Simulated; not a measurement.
# CO on a SnO(101) slab cut from the P4/nmm phase: a probe moved over the surface at fixed height, part 2 of 3

A grid of calculations on CO on a SnO(101) slab cut from the P4/nmm phase (8 atoms of substrate and one adsorbate in a 1 × 1 cell), to see where the energy is lowest and how it rises around there.

DFT PBE+D3(BJ), scalar-relativistic, plane waves, PAW.

## Step 7: Point (1/4, 2/4) of the map's two axes

The input, input.yaml:

```yaml
crystal:
  lattice:
    - [3.8363721002, 0.0, 0.0]
    - [0.0, 6.1139356385, 0.0]
    - [0.0, 0.0, 23.5716647163]
  atoms:
    - { symbol: O, position: [0.0, 0.3937311023, 0.1696952696] }
    - { symbol: Sn, position: [0.5, 0.2462583299, 0.2005207369] }
    - { symbol: Sn, position: [0.0, 0.7380694259, 0.202232421] }
    - { symbol: O, position: [0.5, 0.5905966535, 0.2330578883] }
    - { symbol: O, position: [0.0, 0.7891442537, 0.2961091552] }
    - { symbol: Sn, position: [0.5, 0.6484830666, 0.3298598441] }
    - { symbol: Sn, position: [0.0, 0.1189669685, 0.3265941606] }
    - { symbol: O, position: [0.5, 0.9914786425, 0.3572791662] }
    - { symbol: O, position: [0.75, 1.4914786425, 0.5015201454] }
    - { symbol: C, position: [0.75, 1.4914786425, 0.5503075354] }
basis:
  ecutwfc: 420
kpoints:
  mp_grid: { grid: [7, 5, 1] }
hamiltonian:
  xc: pbe
  pseudopotentials: { kind: paw, paw: { folder: soft_1 } }
  dispersion: d3bj
scf:
  occupations: { method: gaussian, width: 0.1 }
output:
  forces: true
  eigenvalues: true
  write_density: true
  write_potential: true
  elf: true
  volumetric_format: npy
efield:
  axis: 3
  dipole_correction: true
  ramp_width: 0.04
```

Started as:

```sh
dft run input.yaml --threads 2 --pin off --max-ram 6144MiB --backend cpu --events-out ev --progress --plain --runs-dir out
```

Standard output:

```text
[... 41 lines left out ...]
SCF 1 converged in 13 iterations: F = -27183.868334 eV  dr2 = 6.18e-8
WARN: The output density's exchange-correlation potential varies sharply where the density is thin. Do not read a vacuum level from v_tot or v_xc, or from such a field of the output density. On a cell that repeats whose density bears no net charge and no dipole along the vacuum's axis use v_es (v_loc + v_h of the components); under efield.dipole_correction with no amplitude use v_es + v_field, which holds any external_charges[].barrier, or the levels of the report's work_function block, which leave it out; under a non-zero efield.amplitude the vacuum is tilted and has no level; on a cell that repeats and bears such a dipole with no correction it is tilted too, and efield.dipole_correction with no amplitude gives each side of its ramp a level where efield: is served; in a cell that repeats whose density bears a net charge (total_charge, or a fill off its count) it is curved and has none; of a slab under crystal.periodic whose density bears no net charge use v_es, which has a level on each side, short of where the two are joined; of another it falls or rises all the way out and has none; of a slab beside external_charges read slab_vacuum_level instead, which it has where they leave it neutral. The grid or the basis barely resolves most such structure, and the values can differ between equally converged runs; as a rule a tighter scf.convergence.dr2_threshold does not remove it. Where the density itself ripples (under the LDA too) a higher basis.ecutwfc lessens it. The files hold the spikes' plane waves up to the density's cutoff. Files: v_tot_of_output_density and the like, and their columns of v_z.tsv (output.write_potential); v_xc_of_output_density and the like, and their columns of v_comp_z.tsv (output.write_potential_components). Measured: with its Gaussian average of σ = 0.25 Å subtracted twice, the exchange-correlation potential is over 0.1 eV at 3440 of the grid points where the equally averaged density (valence and model cores) is under 1e-3 e/Å³, and 1.35 eV at the most among them, at an averaged density of 8.9e-4 e/Å³. The input density's (outcome.potential() and, of a run that writes arrays, v_tot and v_xc) is over 0.1 eV, so measured, at 3441 points of its own thin density, 1.35 eV at the most. See output.write_potential in the manual, Limitations
SCF converged after 13 iterations
Free energy (F): -27183.868334 eV
Harris-Foulkes:  -27183.868334 eV  (|F-HF|=5.31e-8)
Internal energy: -27183.868334 eV  (E = F + TS)
E sigma→0 (E₀):  -27183.868334 eV
Fermi energy:    -0.158903 eV
Dipole field:    D = 0.002042 V/Å  (p = 0.006239 e·Å, saw-weighted, corrected)
Work function:   Φ+ = 4.2044 eV   Φ− = 4.2525 eV
Levels:          The Fermi level and band energies are counted from a zero that moves with the ramp; work functions are not
--- Per-component energies (eV) ---
  E_band       = -1285.164544
  E_kinetic    = 1579.943506
  E_local      = -62230.073141  (includes V_loc(G=0)·N_el)
  E_nonlocal   = 868.424821
  E_hartree    = 30416.488284
  E_xc         = -900.307432
  E_vxc        = -823.882040  (∫ρ·V_xc dr)
  E_paw        = -18387.664521  (= ΣΔE_a)
  E_vpaw       = -1512.856014  (= ΣTr[D̂ρ^β])
  E_aug_tail   = 0.004899  (compensation charges beyond the density's cutoff)
  E_efield     = 0.000006  (sawtooth field / dipole correction)
  E_vefield    = 0.289981  (∫n·V_field dr)
  E_ewald      = 21470.591911
  E_disp       = -1.276667  (pairwise vdW)
  E_smearing   = -0.000000  (= −TS)
  E_closure    = 0.000000  (closes the sum)
  Σ components = -27183.868334   (vs F -27183.868334, Δ=0.00e0)
--- Forces (eV/Å), atoms counted from 1 ---
  atom   1  O      0.00012900    -0.34103327     0.32851911
  atom   2  Sn     0.00003843     1.33397434    -0.12101226
  atom   3  Sn    -0.00024383    -0.74654737    -0.57364800
  atom   4  O     -0.00000109    -0.24704555     0.36027105
  atom   5  O     -0.00155215     0.01022737     0.00314301
  atom   6  Sn    -0.00068233    -0.01803333     0.01368919
  atom   7  Sn    -0.00134009     0.00532544     0.00428999
  atom   8  O     -0.00022995     0.00371198     0.02067654
  atom   9  O      0.00632911    -0.00122437     1.50836093
  atom  10  C     -0.00243476     0.00062525    -1.54429158
  max |Σ_I F_I| component: 1.95e-5 eV/Å
--- Band table (eV; the first three rows and the last of 18) ---
  k-point 0: bands = ["-25.3617", "-22.2901", "-22.1555", "-22.1285", "-22.0755", "-22.0220", "-21.9718", "-21.9694", "-21.9250", "-21.9193", "-21.8822", "-21.8284", "-21.7354", "-21.7018", "-21.6577", "-21.6471", "-21.6124", "-21.5871", "-21.5563", "-21.5190", "-21.4982", "-19.8889", "-18.8777", "-17.9233", "-17.5414", "-10.4942", "-8.0777", "-8.0018", "-7.8575", "-7.8328", "-6.6898", "-6.3676", "-6.0173", "-5.7960", "-5.5143", "-5.3385", "-5.0555", "-4.2537", "-4.0759", "-3.3656", "-3.2267", "-2.8374", "-2.8235", "-1.3352", "-0.6071", "0.3521", "1.4248", "1.5222", "1.9976", "2.3517", "3.0178", "3.1966", "3.5312", "3.7503", "3.9979"]
  k-point 1: bands = ["-25.3617", "-22.2882", "-22.1556", "-22.1243", "-22.0720", "-22.0219", "-21.9718", "-21.9689", "-21.9246", "-21.9165", "-21.8800", "-21.8342", "-21.7368", "-21.7019", "-21.6587", "-21.6502", "-21.6127", "-21.5877", "-21.5563", "-21.5214", "-21.4984", "-19.8824", "-18.8843", "-17.9267", "-17.5422", "-10.4942", "-8.5020", "-8.0049", "-7.8329", "-7.6071", "-6.9846", "-5.9960", "-5.8960", "-5.5239", "-5.4933", "-5.2005", "-5.0603", "-4.2256", "-4.0779", "-3.3763", "-3.2306", "-2.8944", "-2.7515", "-1.6431", "-0.9298", "0.3018", "1.3754", "1.5737", "1.9981", "2.3663", "3.0037", "3.1645", "3.5888", "3.7085", "3.8409"]
  k-point 2: bands = ["-25.3616", "-22.2850", "-22.1555", "-22.1181", "-22.0658", "-22.0217", "-21.9719", "-21.9679", "-21.9239", "-21.9118", "-21.8765", "-21.8442", "-21.7391", "-21.7020", "-21.6604", "-21.6553", "-21.6131", "-21.5886", "-21.5564", "-21.5253", "-21.4987", "-19.8717", "-18.8952", "-17.9320", "-17.5435", "-10.4941", "-8.8039", "-8.0082", "-7.8327", "-7.7873", "-6.8270", "-5.9596", "-5.8443", "-5.5048", "-5.0709", "-4.9502", "-4.5257", "-4.1920", "-4.0791", "-3.3945", "-3.2397", "-2.9517", "-2.5776", "-2.3768", "-1.6219", "0.3074", "1.3007", "1.8277", "1.9991", "2.3424", "2.8514", "3.0804", "3.3367", "3.5250", "3.9840"]
  k-point 17: bands = ["-25.3475", "-22.2640", "-22.1674", "-22.0957", "-22.0694", "-22.0475", "-22.0200", "-21.9707", "-21.9462", "-21.9303", "-21.8879", "-21.8009", "-21.7599", "-21.7039", "-21.6893", "-21.6134", "-21.5943", "-21.5877", "-21.5600", "-21.5515", "-21.4805", "-19.0293", "-18.5520", "-18.1754", "-17.7861", "-10.4493", "-8.7051", "-8.4500", "-8.1408", "-7.9615", "-7.9518", "-7.5059", "-5.8221", "-5.3422", "-5.2547", "-4.8223", "-4.6090", "-4.0347", "-3.7250", "-3.0127", "-2.7690", "-2.6196", "-2.4866", "-2.1369", "-1.9428", "0.8267", "1.0147", "1.0983", "1.5989", "2.2903", "2.5945", "3.1915", "3.5686", "4.1515", "4.4481"]
```

Run time: 47 s. Hardware: 2 threads of Arm Neoverse V2, shared host; peak memory 0.9 GiB.

From the log: gap on the mesh 0.91 eV; ionisation potential 4.65 eV (top face), 4.70 eV (bottom face); electron affinity 3.74 eV (top face), 3.79 eV (bottom face); dipole along +c 0.006 e·Å per cell.

Plane-averaged electrostatic potential energy of an electron across the slab, counted from the valence-band top:

(z (Å), V (eV)): (0.00, 4.70), (0.29, 4.70), (0.88, 4.70), (1.18, 4.70), (1.47, 4.69), (2.06, 4.66), (2.36, 4.61), (2.65, 4.48), (2.95, 4.17), (3.54, 1.04), (3.83, -2.69), (4.13, -6.73), (4.71, -5.20), (5.01, -6.57), (5.30, -7.41), (5.89, -0.37), (6.19, 1.69), (6.48, 0.53), (7.07, -6.72), (7.37, -7.31), (7.66, -5.53), (7.96, -6.61), (8.54, -4.50), (8.84, -0.05), (9.13, 2.77), (9.72, 4.18), (10.02, 4.34), (10.31, 4.40), (10.90, 4.24), (11.20, 3.62), (11.49, 2.07), (11.79, 1.08), (12.38, 1.70), (12.67, 0.74), (12.96, -0.01), (13.55, 3.01), (13.85, 4.05), (14.14, 4.42), (14.73, 4.62), (15.03, 4.64), (15.32, 4.65), (15.91, 4.65), (16.21, 4.65), (16.50, 4.65), (16.79, 4.65), (17.38, 4.65), (17.68, 4.65), (17.97, 4.65), (18.56, 4.65), (18.86, 4.65)

Density in a lattice plane of the grid's cell (edges 6.11 and 23.57 Å, at 0.000 of the third edge), which holds O and Sn.

Ten even steps from '0' (0.00 e/Å³) to '9' (6.58 e/Å³):
```
000000
000000
000000
000000
000000
000000
000000
000000
000000
000000
000000
000000
050000
030018
000000
001095
003100
000000
000000
000000
```
Columns run along the first of these edges and rows up along the second, over one cell in 6 and 20 even steps from the bottom left corner. Atoms in the plane (fractional): O at (0.39, 0.17), Sn at (0.74, 0.20), O at (0.79, 0.30), Sn at (0.12, 0.33).

ELF in the same plane.

Ten even steps from '0' (0.00) to '9' (0.94):
```
000000
000000
000000
000000
000000
000000
000200
008980
004630
003620
000100
020000
216002
227086
010012
507501
318837
002105
000000
000000
```
Columns run along the first of these edges and rows up along the second, over one cell in 6 and 20 even steps from the bottom left corner. Atoms in the plane (fractional): O at (0.39, 0.17), Sn at (0.74, 0.20), O at (0.79, 0.30), Sn at (0.12, 0.33).

Both are smooth fields of the valence electrons: close to the nuclei they are not physical.

Maxima of ELF outside the ion cores: 1.00 beside C, off the lines to its neighbours, 0.8 Å from C; 0.92 beside O, off the lines to its neighbours, 0.6 Å from O; 0.88 outside the outer layer, 1.7 Å from Sn.

## Step 8: Point (2/4, 1/4) of the map's two axes

Edit input.yaml of step 7 so:

```diff
@@ -14,4 +14,4 @@
     - { symbol: O, position: [0.5, 0.9914786425, 0.3572791662] }
-    - { symbol: O, position: [0.75, 1.4914786425, 0.5015201454] }
-    - { symbol: C, position: [0.75, 1.4914786425, 0.5503075354] }
+    - { symbol: O, position: [1.0, 1.2414786425, 0.5015201454] }
+    - { symbol: C, position: [1.0, 1.2414786425, 0.5503075354] }
 basis:
@@ -29,6 +29,2 @@
   eigenvalues: true
-  write_density: true
-  write_potential: true
-  elf: true
-  volumetric_format: npy
 efield:
```

Started as:

```sh
dft run input.yaml --threads 2 --pin off --max-ram 6144MiB --backend cpu --events-out ev --progress --plain --runs-dir out
```

Standard output:

```text
Warning: RAYON_NUM_THREADS=2 ignored (pool sized by the plan → 2); use --threads N
[... 10 set-up lines as earlier in the session ...]
Crystal: 10 atoms, lattice volume = 552.881 Å³
Basis set: ecut = 420 eV, 10819 PW (Γ), exchange–correlation on 54×90×320 points (8 copies of the dense FFT grid, shifted against one another)
Bands: 55, of which v1, the nominal top of the filled ones, is band 45 counted from 1 (44 counted from 0)
[... 2 set-up lines as earlier in the session ...]
k-points: 12 of 35 (time reversal used)
[... 9 set-up lines as earlier in the session ...]
SCF iter   1: F=—  HF=-27193.144816 eV  |F-HF|=—  |Δ(HF+E_count)|=         —  Δρ=7.61e-2  dr2=3.68e1  ethr=3.10e-3  p=-0.000 e·Å  D=-2.04e-7 V/Å  ΔV_dip=0.00 eV  dr2_dipole=1.96e-2  V_vac-E_F(+/−)=5.85/5.85 eV  ⟨swp⟩=7.2  Hψ=2972  notcnv=0
efield: sawtooth ramp at fractional position 0.8400 (placed from the atoms, in the widest stretch of the axis that holds none; the zero of the levels goes with the place), width 0.0400; the density the first Hamiltonian is built on has a dipole p = -0.000 e·Å; the dipole correction subtracts the counter field D = -2.04e-7 V/Å, which shifts the + side's vacuum level by +0.00 eV against the − side's; the planar-averaged density in the ramp window peaks in size at 2.5e-7 e/Å³
preconditioner: auto → Resta (q_TF=auto, 2.016 Å⁻¹)  ε∞=1.8  [insulator: Δε(μ)=1.978 eV  Ē_g=17.041 eV  σ=0.100 eV  W_gap=1.00  n_scr=78 (ndim 8)  ℏωp=14.8 eV  f_vac=0.608  D(μ)=0.00/eV (n_scr^D=0)  ε∞_Penn≈1.8  vacuum switching on, ρ_ref=2.1e-2 e/Å³]
SCF iter   2: F=—  HF=-27187.321416 eV  |F-HF|=—  |Δ(HF+E_count)|=    5.82e0  Δρ=6.40e-2  dr2=1.82e1  ethr=3.10e-3  p=0.123 e·Å  D=4.04e-2 V/Å  ΔV_dip=-0.95 eV  dr2_dipole=1.25e-1  V_vac-E_F(+/−)=3.28/4.23 eV  ⟨swp⟩=4.0  Hψ=1649  notcnv=0  defer=67
SCF iter   3: F=—  HF=-27184.139197 eV  |F-HF|=—  |Δ(HF+E_count)|=    3.18e0  Δρ=1.43e-2  dr2=1.28e0  ethr=3.10e-3  p=-0.036 e·Å  D=-1.17e-2 V/Å  ΔV_dip=0.27 eV  dr2_dipole=3.18e-2  V_vac-E_F(+/−)=4.77/4.49 eV  ⟨swp⟩=3.8  Hψ=1535  notcnv=0  defer=41
SCF iter   4: F=—  HF=-27184.137166 eV  |F-HF|=—  |Δ(HF+E_count)|=   2.03e-3  Δρ=1.44e-2  dr2=2.00e0  ethr=1.42e-3  p=0.141 e·Å  D=4.63e-2 V/Å  ΔV_dip=-1.09 eV  dr2_dipole=2.65e-1  V_vac-E_F(+/−)=3.80/4.89 eV  ⟨swp⟩=3.1  Hψ=1136  notcnv=0  defer=57
SCF iter   5: F=—  HF=-27183.892782 eV  |F-HF|=—  |Δ(HF+E_count)|=   2.44e-1  Δρ=4.76e-3  dr2=1.26e-1  ethr=1.42e-3  p=-0.012 e·Å  D=-3.86e-3 V/Å  ΔV_dip=0.09 eV  dr2_dipole=2.49e-3  V_vac-E_F(+/−)=4.28/4.19 eV  ⟨swp⟩=3.1  Hψ=1013  notcnv=0  defer=46
SCF iter   6: F=—  HF=-27183.872045 eV  |F-HF|=—  |Δ(HF+E_count)|=   2.07e-2  Δρ=1.43e-3  dr2=1.12e-2  ethr=1.40e-4  p=0.009 e·Å  D=3.03e-3 V/Å  ΔV_dip=-0.07 eV  dr2_dipole=3.80e-4  V_vac-E_F(+/−)=4.21/4.28 eV  ⟨swp⟩=2.0  Hψ=976  notcnv=0  defer=49
SCF iter   7: F=—  HF=-27183.871134 eV  |F-HF|=—  |Δ(HF+E_count)|=   9.10e-4  Δρ=6.78e-4  dr2=2.24e-3  ethr=1.24e-5  p=0.004 e·Å  D=1.20e-3 V/Å  ΔV_dip=-0.03 eV  dr2_dipole=1.26e-5  V_vac-E_F(+/−)=4.24/4.27 eV  ⟨swp⟩=2.0  Hψ=882  notcnv=0  defer=49
SCF iter   8: F=—  HF=-27183.871569 eV  |F-HF|=—  |Δ(HF+E_count)|=   4.35e-4  Δρ=2.58e-4  dr2=3.40e-4  ethr=2.48e-6  p=0.005 e·Å  D=1.51e-3 V/Å  ΔV_dip=-0.04 eV  dr2_dipole=4.42e-7  V_vac-E_F(+/−)=4.21/4.25 eV  ⟨swp⟩=2.0  Hψ=889  notcnv=0  defer=49
SCF iter   9: F=—  HF=-27183.871601 eV  |F-HF|=—  |Δ(HF+E_count)|=   3.21e-5  Δρ=1.26e-4  dr2=1.11e-4  ethr=3.78e-7  p=0.005 e·Å  D=1.54e-3 V/Å  ΔV_dip=-0.04 eV  dr2_dipole=4.26e-7  V_vac-E_F(+/−)=4.21/4.25 eV  ⟨swp⟩=2.0  Hψ=809  notcnv=0  defer=49
SCF iter  10: F=—  HF=-27183.871596 eV  |F-HF|=—  |Δ(HF+E_count)|=   5.51e-6  Δρ=2.39e-5  dr2=3.52e-6  ethr=1.23e-7  p=0.004 e·Å  D=1.44e-3 V/Å  ΔV_dip=-0.03 eV  dr2_dipole=1.24e-8  V_vac-E_F(+/−)=4.21/4.25 eV  ⟨swp⟩=2.0  Hψ=849  notcnv=0  defer=49
SCF iter  11: F=—  HF=-27183.871523 eV  |F-HF|=—  |Δ(HF+E_count)|=   7.27e-5  Δρ=7.86e-6  dr2=2.27e-7  ethr=3.91e-9  p=0.004 e·Å  D=1.41e-3 V/Å  ΔV_dip=-0.03 eV  dr2_dipole=2.36e-9  V_vac-E_F(+/−)=4.21/4.25 eV  ⟨swp⟩=2.0  Hψ=1098  notcnv=0  defer=49
SCF iter  12: F=—  HF=-27183.871523 eV  |F-HF|=—  |Δ(HF+E_count)|=   2.58e-7  Δρ=5.12e-6  dr2=1.60e-7  ethr=1.11e-10  p=0.004 e·Å  D=1.44e-3 V/Å  ΔV_dip=-0.03 eV  dr2_dipole=6.60e-9  V_vac-E_F(+/−)=4.21/4.25 eV  ⟨swp⟩=17.3  Hψ=3788  notcnv=0
SCF iter  13: F=-27183.871523 eV  HF=-27183.871523 eV  |F-HF|=4.52e-8  |Δ(HF+E_count)|=   5.10e-9  Δρ=2.00e-6  dr2=4.79e-8  ethr=1.11e-10  p=0.004 e·Å  D=1.42e-3 V/Å  ΔV_dip=-0.03 eV  dr2_dipole=6.42e-9  V_vac-E_F(+/−)=4.21/4.25 eV  ⟨swp⟩=4.1  Hψ=2536  notcnv=0
SCF 1 converged in 13 iterations: F = -27183.871523 eV  dr2 = 4.79e-8
SCF converged after 13 iterations
Free energy (F): -27183.871523 eV
Harris-Foulkes:  -27183.871523 eV  (|F-HF|=4.52e-8)
Internal energy: -27183.871523 eV  (E = F + TS)
E sigma→0 (E₀):  -27183.871523 eV
Fermi energy:    -0.159292 eV
Dipole field:    D = 0.001482 V/Å  (p = 0.004527 e·Å, saw-weighted, corrected)
Work function:   Φ+ = 4.2130 eV   Φ− = 4.2480 eV
Levels:          The Fermi level and band energies are counted from a zero that moves with the ramp; work functions are not
--- Per-component energies (eV) ---
  E_band       = -1285.429099
  E_kinetic    = 1579.915637
  E_local      = -62242.318793  (includes V_loc(G=0)·N_el)
  E_nonlocal   = 868.415722
  E_hartree    = 30422.535030
  E_xc         = -900.290108
  E_vxc        = -823.860554  (∫ρ·V_xc dr)
  E_paw        = -18387.673455  (= ΣΔE_a)
  E_vpaw       = -1512.870345  (= ΣTr[D̂ρ^β])
  E_aug_tail   = 0.004901  (compensation charges beyond the density's cutoff)
  E_efield     = 0.000003  (sawtooth field / dipole correction)
  E_vefield    = 0.210411  (∫n·V_field dr)
  E_ewald      = 21476.816952
  E_disp       = -1.277411  (pairwise vdW)
  E_smearing   = -0.000000  (= −TS)
  E_closure    = -0.000000  (closes the sum)
  Σ components = -27183.871523   (vs F -27183.871523, Δ=0.00e0)
--- Forces (eV/Å), atoms counted from 1 ---
  atom   1  O      0.00000000    -0.33919501     0.32882191
  atom   2  Sn     0.00000000     1.33066904    -0.12311314
  atom   3  Sn     0.00000000    -0.74641352    -0.57527919
  atom   4  O      0.00000000    -0.24607505     0.37184921
  atom   5  O      0.00000000    -0.00248638     0.00647174
  atom   6  Sn     0.00000000    -0.00058462     0.00317505
  atom   7  Sn     0.00000000     0.00884458     0.02487396
  atom   8  O      0.00000000    -0.00567313     0.00934213
  atom   9  O      0.00000000     0.00515502     1.51005988
  atom  10  C      0.00000000    -0.00422636    -1.55623620
  max |Σ_I F_I| component: 3.46e-5 eV/Å
--- Band table (eV; the first three rows and the last of 12) ---
  k-point 0: bands = ["-25.3420", "-22.2944", "-22.1577", "-22.1328", "-22.0798", "-22.0237", "-21.9754", "-21.9714", "-21.9290", "-21.9217", "-21.8863", "-21.8371", "-21.7459", "-21.7148", "-21.6668", "-21.6599", "-21.6251", "-21.5932", "-21.5626", "-21.5249", "-21.5041", "-19.8950", "-18.8831", "-17.9254", "-17.5467", "-10.4776", "-8.0831", "-7.9856", "-7.8637", "-7.8094", "-6.6962", "-6.3721", "-6.0233", "-5.8013", "-5.5004", "-5.3425", "-5.0597", "-4.2568", "-4.0786", "-3.3712", "-3.2264", "-2.8422", "-2.8316", "-1.3425", "-0.6129", "0.3573", "1.4412", "1.5124", "2.0180", "2.3424", "2.9501", "3.1772", "3.6265", "3.7364", "3.9932"]
  k-point 1: bands = ["-25.3420", "-22.2924", "-22.1580", "-22.1284", "-22.0763", "-22.0236", "-21.9754", "-21.9709", "-21.9287", "-21.9188", "-21.8841", "-21.8429", "-21.7473", "-21.7149", "-21.6679", "-21.6631", "-21.6253", "-21.5938", "-21.5626", "-21.5273", "-21.5043", "-19.8885", "-18.8897", "-17.9288", "-17.5475", "-10.4775", "-8.5083", "-7.9877", "-7.8094", "-7.6131", "-6.9904", "-6.0021", "-5.9018", "-5.5142", "-5.4946", "-5.2036", "-5.0646", "-4.2295", "-4.0806", "-3.3819", "-3.2298", "-2.9001", "-2.7580", "-1.6497", "-0.9364", "0.3069", "1.3884", "1.5701", "2.0185", "2.3371", "2.9654", "3.1330", "3.6959", "3.7030", "3.8242"]
  k-point 2: bands = ["-25.3420", "-22.2892", "-22.1580", "-22.1219", "-22.0700", "-22.0234", "-21.9754", "-21.9698", "-21.9281", "-21.9139", "-21.8806", "-21.8529", "-21.7496", "-21.7150", "-21.6698", "-21.6684", "-21.6257", "-21.5948", "-21.5627", "-21.5312", "-21.5046", "-19.8777", "-18.9006", "-17.9341", "-17.5488", "-10.4774", "-8.8104", "-7.9911", "-7.8092", "-7.7931", "-6.8328", "-5.9657", "-5.8505", "-5.4903", "-5.0751", "-4.9533", "-4.5305", "-4.1977", "-4.0818", "-3.4002", "-3.2399", "-2.9565", "-2.5811", "-2.3817", "-1.6315", "0.3130", "1.3135", "1.8153", "2.0192", "2.3170", "2.8113", "3.0841", "3.3311", "3.5329", "4.0499"]
  k-point 11: bands = ["-25.3279", "-22.2737", "-22.1745", "-22.1037", "-22.0753", "-22.0497", "-22.0243", "-21.9779", "-21.9549", "-21.9323", "-21.8932", "-21.8058", "-21.7650", "-21.7095", "-21.6977", "-21.6238", "-21.6011", "-21.5932", "-21.5627", "-21.5514", "-21.4855", "-19.0342", "-18.5633", "-18.1801", "-17.7940", "-10.4335", "-8.7581", "-8.4938", "-8.1160", "-8.0896", "-7.9465", "-7.4533", "-5.8074", "-5.2871", "-5.2361", "-4.8236", "-4.5511", "-4.0770", "-3.7082", "-2.9437", "-2.6236", "-2.5160", "-2.3341", "-1.9832", "-1.7602", "0.3366", "0.6141", "1.1096", "1.5789", "2.0750", "2.6452", "2.8548", "3.2929", "4.2464", "4.5164"]
```

Wall time 27 s (2 threads of Arm Neoverse V2, shared host); peak memory 0.81 GiB.

This gives gap on the mesh 0.92 eV; ionisation potential 4.67 eV (top face), 4.70 eV (bottom face); electron affinity 3.75 eV (top face), 3.78 eV (bottom face).

(Continued in part 3 of 3.)
